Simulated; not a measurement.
# Pt: a trial structure relaxed, part 2 of 4

Aim: relax Pt from this start, C type (P6_3/mmc, No. 194), and see where it ends.

DFT PBE, scalar-relativistic, plane waves, PAW. Earlier steps stand in the parts before.

## 3. A loose first relaxation

A COD entry behind a cell of this session may itself be a prediction, so a difference from it is no test against experiment.

Input file input.yaml:

```yaml
crystal:
  lattice:
    - [3.4201863684, 0.0, 0.0]
    - [-1.7100931841, 2.9619682807, 0.0]
    - [0.0, 0.0, 11.1702272128]
  atoms:
    - { symbol: Pt, position: [0.0, 0.0, 0.09375] }
    - { symbol: Pt, position: [0.0, 0.0, 0.59375] }
    - { symbol: Pt, position: [0.0, 0.0, 0.40625] }
    - { symbol: Pt, position: [0.0, 0.0, 0.90625] }
    - { symbol: Pt, position: [0.3333333333, 0.6666666667, 0.15625] }
    - { symbol: Pt, position: [0.6666666667, 0.3333333333, 0.65625] }
    - { symbol: Pt, position: [0.3333333333, 0.6666666667, 0.34375] }
    - { symbol: Pt, position: [0.6666666667, 0.3333333333, 0.84375] }
basis:
  ecutwfc: 420
kpoints:
  mp_grid: { grid: [6, 6, 2] }
hamiltonian:
  xc: pbe
scf:
  occupations: { method: gaussian, width: 0.1 }
  lower_state_search: "off"
output:
  forces: true
  stress: true
  eigenvalues: true
relax:
  adjacent_minimum: "off"
  f_tol: 0.04
  max_steps: 70
  cell: { stress_tol: 0.4 }
```

What it wrote:

```text
Warning: RAYON_NUM_THREADS=1 ignored (pool sized by the plan → 1); use --threads N
Engine: dft, x86_64-unknown-linux-gnu
Pseudopotentials: kind: paw
Pseudopotential: Pt, paw, valence charge 18, recommended cutoff 420 eV (normal), Pt.paw
Functional definition: PBE
  parameter kappa = 0.804
  parameter beta = 0.06672455060314922
  exchange = pbe_x(kappa = kappa, mu = beta*pi^2/3)
  correlation = pbe_c(beta = beta)
Crystal: 8 atoms, lattice volume = 113.160 Å³
Basis set: ecut = 420 eV, 2197 PW (Γ), exchange–correlation on 48×48×150 points (8 copies of the dense FFT grid, shifted against one another)
Bands: 87, of which v1, the nominal top of the filled ones, is band 72 counted from 1 (71 counted from 0)
Symmetry: 24 space group operations
Space group: P63/mmc (ITA 194), of the structure as read, at distance tolerance 4.8e-5 Å
k-points: 14 of 72
Non-local potential: Pt, projectors of the file, l = 0: 3, l = 1: 2, l = 2: 2, l = 3: 1
PAW form: soft (Blöchl's): semilocal exchange-correlation on the pseudo side does not see the compensation charge
PAW one-centre angular grid: Pt, 590 points (default); XC on 64 Gauss nodes
Initial density: superposition of atomic densities (neutral atoms: chi_scale 0, normalization atom), corrected by the library's trained network
Initial wavefunctions: pseudopotential atomic-orbital guess
Functional: x = pbe(κ = 0.804, μ = 0.2195149727645171), c = pbe(β = 0.06672455060314922)
SCF iter   1: F=—  HF=-100140.719126 eV  |F-HF|=—  |Δ(HF+E_count)|=         —  Δρ=1.40e-2  dr2=8.58e-2  ethr=1.77e-3  ⟨swp⟩=5.8  Hψ=4409  notcnv=0  defer=7
preconditioner: auto → Kerker (q_TF=auto, 2.840 Å⁻¹)  [metal: Δε(μ)=0.009 eV  Ē_g=10.948 eV  σ=0.100 eV  W_gap=0.05  n_scr=52 (ndim 8)  ℏωp=31.2 eV  f_vac=0.002  D(μ)=7.51/eV (n_scr^D=66)]
SCF iter   2: F=—  HF=-100140.698478 eV  |F-HF|=—  |Δ(HF+E_count)|=   2.06e-2  Δρ=7.72e-3  dr2=2.80e-2  ethr=5.95e-5  ⟨swp⟩=1.2  Hψ=1417  notcnv=0  defer=22
SCF iter   3: F=—  HF=-100140.698412 eV  |F-HF|=—  |Δ(HF+E_count)|=   6.62e-5  Δρ=1.14e-3  dr2=1.42e-3  ethr=1.95e-5  ⟨swp⟩=2.0  Hψ=1666  notcnv=0  defer=22
SCF iter   4: F=—  HF=-100140.699038 eV  |F-HF|=—  |Δ(HF+E_count)|=   6.27e-4  Δρ=2.97e-4  dr2=1.47e-4  ethr=9.83e-7  ⟨swp⟩=2.0  Hψ=1652  notcnv=0  defer=22
SCF iter   5: F=—  HF=-100140.699052 eV  |F-HF|=—  |Δ(HF+E_count)|=   1.34e-5  Δρ=7.46e-5  dr2=5.66e-6  ethr=1.02e-7  ⟨swp⟩=2.0  Hψ=1677  notcnv=0  defer=22
SCF iter   6: F=—  HF=-100140.699034 eV  |F-HF|=—  |Δ(HF+E_count)|=   1.79e-5  Δρ=1.85e-5  dr2=6.51e-7  ethr=3.93e-9  ⟨swp⟩=2.1  Hψ=1678  notcnv=0  defer=22
SCF iter   7: F=-100140.699034 eV  HF=-100140.699034 eV  |F-HF|=4.10e-8  |Δ(HF+E_count)|=   6.69e-9  Δρ=6.63e-6  dr2=9.22e-8  ethr=6.94e-11  ⟨swp⟩=9.1  Hψ=4881  notcnv=0
SCF 1 converged in 7 iterations: F = -100140.699034 eV  dr2 = 9.22e-8
relax step   1: F+E_penalty+E_count = -100140.69903388 eV  Δ(F+E_penalty+E_count) = +0.000e0 eV  max|allowed force component| = 8.070e-1 eV/Å  Δτ_max = 0.0000 Å  P = +239.513 GPa  Ω = 113.160 Å³  (7 SCF iters, dr2 threshold 1.00e-7 eV, accepted)
Crystal: 8 atoms, lattice volume = 130.547 Å³
Basis set: ecut = 420 eV, 2517 PW (Γ), exchange–correlation on 48×48×150 points (8 copies of the dense FFT grid, shifted against one another)
Initial density: handed on by an earlier stage of this run
Initial wavefunctions: those handed on with the density
iter 1 solved again at ethr=9.12e-5 eV; its pass at ethr=3.10e-3 eV (dr2=1.31e-1 eV) is discarded
SCF iter   1: F=—  HF=-100159.702655 eV  |F-HF|=—  |Δ(HF+E_count)|=         —  Δρ=1.49e-2  dr2=1.30e-1  ethr=9.12e-5  ⟨swp⟩=1.8  Hψ=5980  notcnv=0
preconditioner: auto → Kerker (q_TF=auto, 2.773 Å⁻¹)  [metal: Δε(μ)=0.064 eV  Ē_g=9.586 eV  σ=0.100 eV  W_gap=0.33  n_scr=52 (ndim 8)  ℏωp=29.1 eV  f_vac=0.001  D(μ)=9.29/eV (n_scr^D=96)]
SCF iter   2: F=—  HF=-100159.692149 eV  |F-HF|=—  |Δ(HF+E_count)|=   1.05e-2  Δρ=7.55e-3  dr2=3.17e-2  ethr=9.00e-5  ⟨swp⟩=2.0  Hψ=2031  notcnv=0
SCF iter   3: F=—  HF=-100159.688248 eV  |F-HF|=—  |Δ(HF+E_count)|=   3.90e-3  Δρ=1.22e-3  dr2=2.50e-3  ethr=2.20e-5  ⟨swp⟩=2.9  Hψ=2522  notcnv=0
SCF iter   4: F=—  HF=-100159.687820 eV  |F-HF|=—  |Δ(HF+E_count)|=   4.28e-4  Δρ=2.72e-4  dr2=1.28e-4  ethr=1.74e-6  ⟨swp⟩=2.3  Hψ=1890  notcnv=0
SCF iter   5: F=—  HF=-100159.687821 eV  |F-HF|=—  |Δ(HF+E_count)|=   1.39e-6  Δρ=7.65e-5  dr2=6.84e-6  ethr=8.88e-8  ⟨swp⟩=2.1  Hψ=1712  notcnv=0
SCF iter   6: F=-100159.687826 eV  HF=-100159.687826 eV  |F-HF|=3.09e-7  |Δ(HF+E_count)|=   5.17e-6  Δρ=1.70e-5  dr2=3.52e-7  ethr=5.56e-10  ⟨swp⟩=6.0  Hψ=4726  notcnv=0
SCF 2 converged in 6 iterations: F = -100159.687826 eV  dr2 = 3.52e-7
relax step   2: F+E_penalty+E_count = -100159.68782647 eV  Δ(F+E_penalty+E_count) = -1.899e1 eV  max|allowed force component| = 2.498e-1 eV/Å  Δτ_max = 0.0044 Å  P = +122.963 GPa  Ω = 130.547 Å³  energy of the carried Pulay correction = -1.701e-2 eV  (6 SCF iters, dr2 threshold 8.00e-7 eV, accepted)
Crystal: 8 atoms, lattice volume = 149.893 Å³
Basis set: ecut = 420 eV, 2969 PW (Γ), exchange–correlation on 48×48×150 points (8 copies of the dense FFT grid, shifted against one another)
iter 1 solved again at ethr=5.27e-5 eV; its pass at ethr=3.10e-3 eV (dr2=7.59e-2 eV) is discarded
SCF iter   1: F=—  HF=-100169.973543 eV  |F-HF|=—  |Δ(HF+E_count)|=         —  Δρ=1.13e-2  dr2=7.58e-2  ethr=5.27e-5  ⟨swp⟩=2.0  Hψ=5861  notcnv=0
preconditioner: auto → LDOS  [metal: Δε(μ)=0.043 eV  Ē_g=8.388 eV  σ=0.100 eV  W_gap=0.24  n_scr=52 (ndim 8)  ℏωp=27.1 eV  f_vac=0.010  D(μ)=9.95/eV (n_scr^D=96)  β→1.0]
SCF iter   2: F=—  HF=-100169.972117 eV  |F-HF|=—  |Δ(HF+E_count)|=   1.43e-3  Δρ=2.84e-3  dr2=1.04e-2  ethr=5.27e-5  ⟨swp⟩=2.4  Hψ=2327  notcnv=0
SCF iter   3: F=—  HF=-100169.969453 eV  |F-HF|=—  |Δ(HF+E_count)|=   2.66e-3  Δρ=1.34e-3  dr2=2.12e-3  ethr=7.26e-6  ⟨swp⟩=2.0  Hψ=2164  notcnv=0
SCF iter   4: F=—  HF=-100169.968994 eV  |F-HF|=—  |Δ(HF+E_count)|=   4.58e-4  Δρ=3.58e-4  dr2=1.37e-4  ethr=1.47e-6  ⟨swp⟩=2.1  Hψ=1801  notcnv=0
SCF iter   5: F=—  HF=-100169.968990 eV  |F-HF|=—  |Δ(HF+E_count)|=   3.81e-6  Δρ=1.18e-4  dr2=3.71e-5  ethr=9.53e-8  ⟨swp⟩=2.3  Hψ=1947  notcnv=0
SCF iter   6: F=—  HF=-100169.968982 eV  |F-HF|=—  |Δ(HF+E_count)|=   8.38e-6  Δρ=1.95e-5  dr2=1.01e-6  ethr=2.58e-8  ⟨swp⟩=2.0  Hψ=1775  notcnv=0
SCF iter   7: F=-100169.968982 eV  HF=-100169.968982 eV  |F-HF|=1.15e-7  |Δ(HF+E_count)|=   1.78e-8  Δρ=9.10e-6  dr2=1.68e-7  ethr=5.56e-10  ⟨swp⟩=5.1  Hψ=4361  notcnv=0
SCF 3 converged in 7 iterations: F = -100169.968982 eV  dr2 = 1.68e-7
relax step   3: F+E_penalty+E_count = -100169.96898178 eV  Δ(F+E_penalty+E_count) = -1.028e1 eV  max|allowed force component| = 6.388e-2 eV/Å  Δτ_max = 0.0033 Å  P = +54.748 GPa  Ω = 149.893 Å³  energy of the carried Pulay correction = -3.332e-2 eV  (7 SCF iters, dr2 threshold 8.00e-7 eV, accepted)
[... from here on, the SCF cycles and remarks between the steps are left out ...]
relax step   4: F+E_penalty+E_count = -100174.20298559 eV  Δ(F+E_penalty+E_count) = -4.234e0 eV  max|allowed force component| = 7.150e-2 eV/Å  Δτ_max = 0.0014 Å  P = +14.316 GPa  Ω = 170.703 Å³  energy of the carried Pulay correction = -4.843e-2 eV  (7 SCF iters, dr2 threshold 8.00e-7 eV, accepted)
relax step   5: F+E_penalty+E_count = -100174.59630264 eV  Δ(F+E_penalty+E_count) = -3.933e-1 eV  max|allowed force component| = 9.710e-2 eV/Å  Δτ_max = 0.0256 Å  P = -3.969 GPa  Ω = 184.453 Å³  energy of the carried Pulay correction = -5.729e-2 eV  (7 SCF iters, dr2 threshold 8.00e-7 eV, accepted)
relax step   6: F+E_penalty+E_count = -100174.62262561 eV  Δ(F+E_penalty+E_count) = -2.632e-2 eV  max|allowed force component| = 2.718e-1 eV/Å  Δτ_max = 0.0361 Å  P = -0.615 GPa  Ω = 181.694 Å³  energy of the carried Pulay correction = -5.558e-2 eV  (7 SCF iters, dr2 threshold 8.00e-7 eV, accepted)
relax step   7: F+E_penalty+E_count = -100174.65782825 eV  Δ(F+E_penalty+E_count) = -3.520e-2 eV  max|allowed force component| = 1.981e-2 eV/Å  Δτ_max = 0.0131 Å  P = +0.116 GPa  Ω = 181.278 Å³  energy of the carried Pulay correction = -5.532e-2 eV  (6 SCF iters, dr2 threshold 8.00e-7 eV, accepted)
relax step   8: F+E_penalty+E_count = -100175.51055213 eV  Δ(F+E_penalty+E_count) = -8.527e-1 eV  max|allowed force component| = 2.046e-2 eV/Å  Δτ_max = 0.0000 Å  P = +8.066 GPa  Ω = 181.278 Å³  stress off target by 8.24e0 GPa  SCF on the basis re-selected at this cell (its energy is not comparable with the rows above)  (8 SCF iters)
relax step   9: F+E_penalty+E_count = -100175.73791462 eV  Δ(F+E_penalty+E_count) = -2.274e-1 eV  max|allowed force component| = 1.254e-2 eV/Å  Δτ_max = 0.0036 Å  P = +2.716 GPa  Ω = 188.209 Å³  energy of the carried Pulay correction = -2.851e-3 eV  (7 SCF iters, dr2 threshold 8.00e-7 eV, accepted)
relax step  10: F+E_penalty+E_count = -100175.77126931 eV  Δ(F+E_penalty+E_count) = -3.335e-2 eV  max|allowed force component| = 9.455e-3 eV/Å  Δτ_max = 0.0045 Å  P = -0.319 GPa  Ω = 192.955 Å³  energy of the carried Pulay correction = -5.196e-3 eV  (6 SCF iters, dr2 threshold 8.00e-7 eV, accepted)
relax step  11: F+E_penalty+E_count = -100175.77303740 eV  Δ(F+E_penalty+E_count) = -1.768e-3 eV  max|allowed force component| = 2.037e-3 eV/Å  Δτ_max = 0.0023 Å  P = -0.054 GPa  Ω = 192.493 Å³  energy of the carried Pulay correction = -4.947e-3 eV  (4 SCF iters, dr2 threshold 5.16e-7 eV, accepted)
Basis set: ecut = 420 eV, 3789 PW (Γ), exchange–correlation on 60×60×180 points (8 copies of the dense FFT grid, shifted against one another)
iter 1 solved again at ethr=2.58e-7 eV; its pass at ethr=3.10e-3 eV (dr2=3.72e-4 eV) is discarded
SCF iter   1: F=—  HF=-100175.776006 eV  |F-HF|=—  |Δ(HF+E_count)|=         —  Δρ=1.61e-4  dr2=7.41e-6  ethr=2.58e-7  ⟨swp⟩=2.9  Hψ=6969  notcnv=0
preconditioner: auto → LDOS  [metal: Δε(μ)=0.009 eV  Ē_g=6.568 eV  σ=0.100 eV  W_gap=0.05  n_scr=64 (ndim 8)  ℏωp=23.9 eV  f_vac=0.074  D(μ)=15.91/eV (n_scr^D=202)  β→1.0]
SCF iter   2: F=—  HF=-100175.776403 eV  |F-HF|=—  |Δ(HF+E_count)|=   3.97e-4  Δρ=3.25e-5  dr2=1.25e-6  ethr=5.15e-9  ⟨swp⟩=2.0  Hψ=2239  notcnv=0
SCF iter   3: F=—  HF=-100175.776403 eV  |F-HF|=—  |Δ(HF+E_count)|=   4.46e-7  Δρ=1.00e-5  dr2=1.98e-7  ethr=8.70e-10  ⟨swp⟩=2.0  Hψ=2239  notcnv=0
SCF iter   4: F=—  HF=-100175.776403 eV  |F-HF|=—  |Δ(HF+E_count)|=   3.97e-8  Δρ=2.40e-6  dr2=2.75e-8  ethr=1.37e-10  ⟨swp⟩=2.0  Hψ=1747  notcnv=0
SCF iter   5: F=—  HF=-100175.776403 eV  |F-HF|=—  |Δ(HF+E_count)|=   3.74e-9  Δρ=1.94e-6  dr2=1.22e-8  ethr=3.56e-12  ⟨swp⟩=4.5  Hψ=3991  notcnv=0
SCF iter   6: F=-100175.776403 eV  HF=-100175.776403 eV  |F-HF|=1.75e-10  |Δ(HF+E_count)|=   4.06e-9  Δρ=7.87e-7  dr2=2.23e-9  ethr=3.56e-12  ⟨swp⟩=2.9  Hψ=4143  notcnv=0
SCF 12 converged in 6 iterations: F = -100175.776403 eV  dr2 = 2.23e-9
relax step  12: F+E_penalty+E_count = -100175.77640273 eV  Δ(F+E_penalty+E_count) = -3.365e-3 eV  max|allowed force component| = 2.086e-3 eV/Å  Δτ_max = 0.0000 Å  P = -0.100 GPa  Ω = 192.493 Å³  stress off target by 2.03e-1 GPa  SCF on the basis re-selected at this cell (its energy is not comparable with the rows above)  (6 SCF iters)
basis re-selected at this cell: Δ(F+E_penalty+E_count) = -3.365e-3 eV, ΔP = -0.047 GPa vs the last step (what re-selecting the basis moved, of the pressure what is left beyond the Pulay correction that the steps carried, after the strain that the cell walked since its last selection, with what the two solves' SCF thresholds leave and, on support functions, any second-order correction that the steps lacked; it is no measure of the basis error at this ecutwfc). The dense FFT grid was sized anew with the basis: this SCF ran on 30×30×90 points, the steps before it on 27×27×90, so part of this shift can come from that change (see relax.cell in the input reference). This SCF's stress stands 2.03e-1 GPa from its target on what of the cell is left free (relax.cell.stress_tol is 4.00e-1 GPa) and its largest allowed force component is 2.09e-3 eV/Å (relax.f_tol is 4.00e-2 eV/Å): within both
SCF converged after 6 iterations
Free energy (F): -100175.776403 eV
Harris-Foulkes:  -100175.776403 eV  (|F-HF|=1.75e-10)
Internal energy: -100175.696835 eV  (E = F + TS)
E sigma→0 (E₀):  -100175.736619 eV
Entropy (-TS):   -0.079568 eV (-9.946 meV/atom)
Fermi energy:    12.641909 eV
--- Per-component energies (eV) ---
  E_band       = -2529.423287
  E_kinetic    = 5088.885603
  E_local      = -19001.616055  (includes V_loc(G=0)·N_el)
  E_nonlocal   = 1602.910804
  E_hartree    = 7251.880957
  E_xc         = -2082.149051
  E_vxc        = -2405.366474  (∫ρ·V_xc dr)
  E_paw        = -75635.863396  (= ΣΔE_a)
  E_vpaw       = -2318.000401  (= ΣTr[D̂ρ^β])
  E_aug_tail   = 0.001604  (compensation charges beyond the density's cutoff)
  E_ewald      = -17399.747301
  E_smearing   = -0.079568  (= −TS)
  E_closure    = -0.000000  (closes the sum)
  Σ components = -100175.776403   (vs F -100175.776403, Δ=0.00e0)
--- Forces (eV/Å), atoms counted from 1 ---
  atom   1  Pt     0.00000000    -0.00000000    -0.00007938
  atom   2  Pt    -0.00000000     0.00000000    -0.00007938
  atom   3  Pt     0.00000000    -0.00000000     0.00007938
  atom   4  Pt    -0.00000000     0.00000000     0.00007938
  atom   5  Pt    -0.00000000     0.00000000     0.00208620
  atom   6  Pt     0.00000000    -0.00000000     0.00208620
  atom   7  Pt    -0.00000000     0.00000000    -0.00208620
  atom   8  Pt     0.00000000    -0.00000000    -0.00208620
  max |Σ_I F_I| component: 7.40e-17 eV/Å
--- Stress (GPa, compression-positive) ---
       -0.202680      -0.000000      -0.000000
       -0.000000      -0.202680      -0.000000
       -0.000000      -0.000000       0.104682
  P = ⅓ Tr σ = -0.1002 GPa (-1.002 kbar)
--- Band table (eV; the first three rows and the last of 14) ---
  k-point 0: bands = ["-85.7807", "-85.7786", "-85.7571", "-85.7540", "-85.6698", "-85.6661", "-85.6491", "-85.6466", "-40.1923", "-40.1907", "-40.1564", "-40.1564", "-40.1429", "-40.1429", "-40.1340", "-40.1340", "-40.1189", "-40.1189", "-40.0528", "-40.0497", "-39.7924", "-39.7871", "-39.7463", "-39.7463", "-39.7284", "-39.7284", "-39.7251", "-39.7251", "-39.7089", "-39.7089", "-39.7003", "-39.6965", "5.6627", "6.4709", "6.5231", "7.4968", "7.9370", "7.9370", "7.9696", "7.9696", "8.0524", "8.1519", "8.1519", "8.1877", "8.2076", "8.2076", "8.4034", "8.4142", "8.4142", "8.4168", "8.4286", "8.4286", "8.7776", "8.7776", "8.8040", "8.8040", "10.4477", "10.5191", "10.7431", "10.7659", "10.7659", "10.8588", "10.8588", "11.0849", "11.0849", "11.2492", "11.2492", "11.2724", "12.3909", "12.3909", "12.4685", "12.4685", "12.5684", "12.5684", "12.6144", "12.6144", "13.5447", "17.3387", "17.5739", "20.6183", "20.6183", "21.8689", "21.8689", "22.0032", "22.0032", "22.3935", "22.5921"]
  k-point 1: bands = ["-85.7797", "-85.7797", "-85.7555", "-85.7555", "-85.6680", "-85.6680", "-85.6478", "-85.6478", "-40.1915", "-40.1915", "-40.1517", "-40.1517", "-40.1517", "-40.1517", "-40.1244", "-40.1244", "-40.1244", "-40.1244", "-40.0512", "-40.0512", "-39.7898", "-39.7898", "-39.7404", "-39.7404", "-39.7404", "-39.7404", "-39.7139", "-39.7139", "-39.7139", "-39.7139", "-39.6983", "-39.6983", "5.8908", "5.8908", "7.1881", "7.1881", "8.0050", "8.0050", "8.0050", "8.0050", "8.0694", "8.0694", "8.0694", "8.0694", "8.1217", "8.1217", "8.4093", "8.4093", "8.5428", "8.5428", "8.5428", "8.5428", "8.7241", "8.7241", "8.7241", "8.7241", "10.6241", "10.6241", "10.7560", "10.7560", "10.8261", "10.8261", "10.8261", "10.8261", "11.1529", "11.1529", "11.1529", "11.1529", "12.4384", "12.4384", "12.4384", "12.4384", "12.5870", "12.5870", "12.5870", "12.5870", "14.8912", "14.8912", "20.4338", "20.4338", "20.9719", "20.9719", "20.9719", "20.9719", "22.6627", "22.6627", "23.2570"]
  k-point 2: bands = ["-85.7783", "-85.7766", "-85.7542", "-85.7515", "-85.6722", "-85.6690", "-85.6512", "-85.6491", "-40.2156", "-40.2114", "-40.1655", "-40.1518", "-40.1471", "-40.1432", "-40.1416", "-40.1279", "-40.1163", "-40.1110", "-40.0383", "-40.0262", "-39.8252", "-39.8076", "-39.7632", "-39.7510", "-39.7371", "-39.7192", "-39.7190", "-39.7161", "-39.7106", "-39.6997", "-39.6741", "-39.6669", "6.0154", "6.7923", "6.8531", "7.6074", "7.7381", "7.7879", "7.7886", "8.0076", "8.0135", "8.0359", "8.1118", "8.1157", "8.2524", "8.2890", "8.3669", "8.4277", "8.4646", "8.5389", "8.6990", "8.7170", "8.7764", "8.8961", "9.1269", "9.2476", "9.9358", "10.3038", "10.4545", "10.6018", "10.7641", "10.7734", "10.9160", "10.9838", "11.3323", "11.3437", "11.3459", "12.0718", "12.0738", "12.1152", "12.4517", "12.4819", "12.5049", "12.6019", "12.7991", "12.8649", "13.5027", "17.3410", "17.5766", "18.0344", "19.1807", "19.2802", "19.3317", "20.7177", "20.7879", "21.0131", "22.0080"]
  k-point 13: bands = ["-85.7690", "-85.7690", "-85.7418", "-85.7418", "-85.6815", "-85.6815", "-85.6589", "-85.6589", "-40.2415", "-40.2415", "-40.2017", "-40.2017", "-40.1786", "-40.1786", "-40.1499", "-40.1499", "-40.0245", "-40.0245", "-39.9903", "-39.9903", "-39.8686", "-39.8686", "-39.8489", "-39.8489", "-39.7008", "-39.7008", "-39.6813", "-39.6813", "-39.6664", "-39.6664", "-39.6436", "-39.6436", "7.6130", "7.6130", "7.6567", "7.6567", "7.7599", "7.7599", "7.9725", "7.9725", "8.0599", "8.0599", "8.1142", "8.1142", "8.2379", "8.2379", "8.5202", "8.5202", "8.7358", "8.7358", "9.2771", "9.2771", "9.4258", "9.4258", "9.4942", "9.4942", "10.1609", "10.1609", "10.4140", "10.4140", "10.4268", "10.4268", "10.5649", "10.5649", "12.3583", "12.3583", "12.4787", "12.4787", "12.6599", "12.6599", "12.6993", "12.6993", "12.9639", "12.9639", "13.2261", "13.2261", "13.3278", "13.3278", "14.3976", "14.3976", "15.2594", "15.2594", "16.1483", "16.1483", "17.9488", "17.9488", "18.2495"]
--- Relaxed structure (10 steps of the walk, 10 accepted, 2 SCFs on fresh bases) ---
  F+E_penalty+E_count = -100175.77640273 eV   max|allowed force component| = 2.086e-3 eV/Å   (the final SCF, on the basis selected at the relaxed cell)
  cell:  # Å, volume = 192.4934 Å³
    - [4.0651526953692025, -6.862255474687294e-11, -7.172359157403162e-33]
    - [-2.0325763476251724, 3.5205255044868244, 3.4485842727497146e-33]
    - [-2.876198842979788e-32, 2.2979939209374605e-33, 13.450282805480848]
  atoms:
    - { symbol: Pt, position: [-1.9633895057490952e-32, 6.423628053226496e-33, 0.09312488415872062] }
    - { symbol: Pt, position: [1.6612317155040835e-32, 5.879070472270236e-34, 0.5931248841587204] }
    - { symbol: Pt, position: [2.070930007917186e-33, 1.4060998441638694e-33, 0.4068751158412794] }
    - { symbol: Pt, position: [3.044186061341883e-32, 6.060589003847086e-33, 0.9068751158412792] }
    - { symbol: Pt, position: [0.3333333333333332, 0.6666666666666665, 0.15814357722757527] }
    - { symbol: Pt, position: [0.6666666666666666, 0.33333333333333326, 0.6581435772275752] }
    - { symbol: Pt, position: [0.3333333333333332, 0.6666666666666665, 0.3418564227724247] }
    - { symbol: Pt, position: [0.6666666666666666, 0.33333333333333326, 0.8418564227724243] }
```

It took 89 s on 1 thread of an x86-64 CPU, shared host; peak memory 0.57 GiB.

Step by step:

| step | energy from step 1 (eV/cell) | largest force component (eV/Å) | pressure (GPa) | volume (Å³) |
| --- | --- | --- | --- | --- |
| 1 | 0.0000 | 0.8070 | 239.51 | 113.16 |
| 2 | -18.9888 | 0.2498 | 122.96 | 130.55 |
| 3 | -29.2699 | 0.0639 | 54.75 | 149.89 |
| 4 | -33.5040 | 0.0715 | 14.32 | 170.70 |
| 5 | -33.8973 | 0.0971 | -3.97 | 184.45 |
| 6 | -33.9236 | 0.2718 | -0.61 | 181.69 |
| 7 | -33.9588 | 0.0198 | 0.12 | 181.28 |
| 8 | -34.8115 | 0.0205 | 8.07 | 181.28 |
| 9 | -35.0389 | 0.0125 | 2.72 | 188.21 |
| 10 | -35.0722 | 0.0095 | -0.32 | 192.96 |
| 11 | -35.0740 | 0.0020 | -0.05 | 192.49 |
| 12 | -35.0774 | 0.0021 | -0.10 | 192.49 |

Step 1 is the start. Steps 8, 12 each repeat the geometry before them on a plane-wave basis chosen anew, so the energy can jump there without any move.

|  | before | after | change |
| --- | --- | --- | --- |
| a (Å) | 3.420 | 4.065 | +18.9 % |
| b (Å) | 3.420 | 4.065 | +18.9 % |
| c (Å) | 11.170 | 13.450 | +20.4 % |
| volume (Å³/atom) | 14.14 | 24.06 | +70.1 % |
| shortest distance (Å) | 2.094 | 2.471 | +18.0 % |
| space group (0.01 Å) | P6_3/mmc | P6_3/mmc | same |

The run keeps the 24 symmetry operations of the start, so it could not have lowered the symmetry.

(Continued in part 3 of 4.)
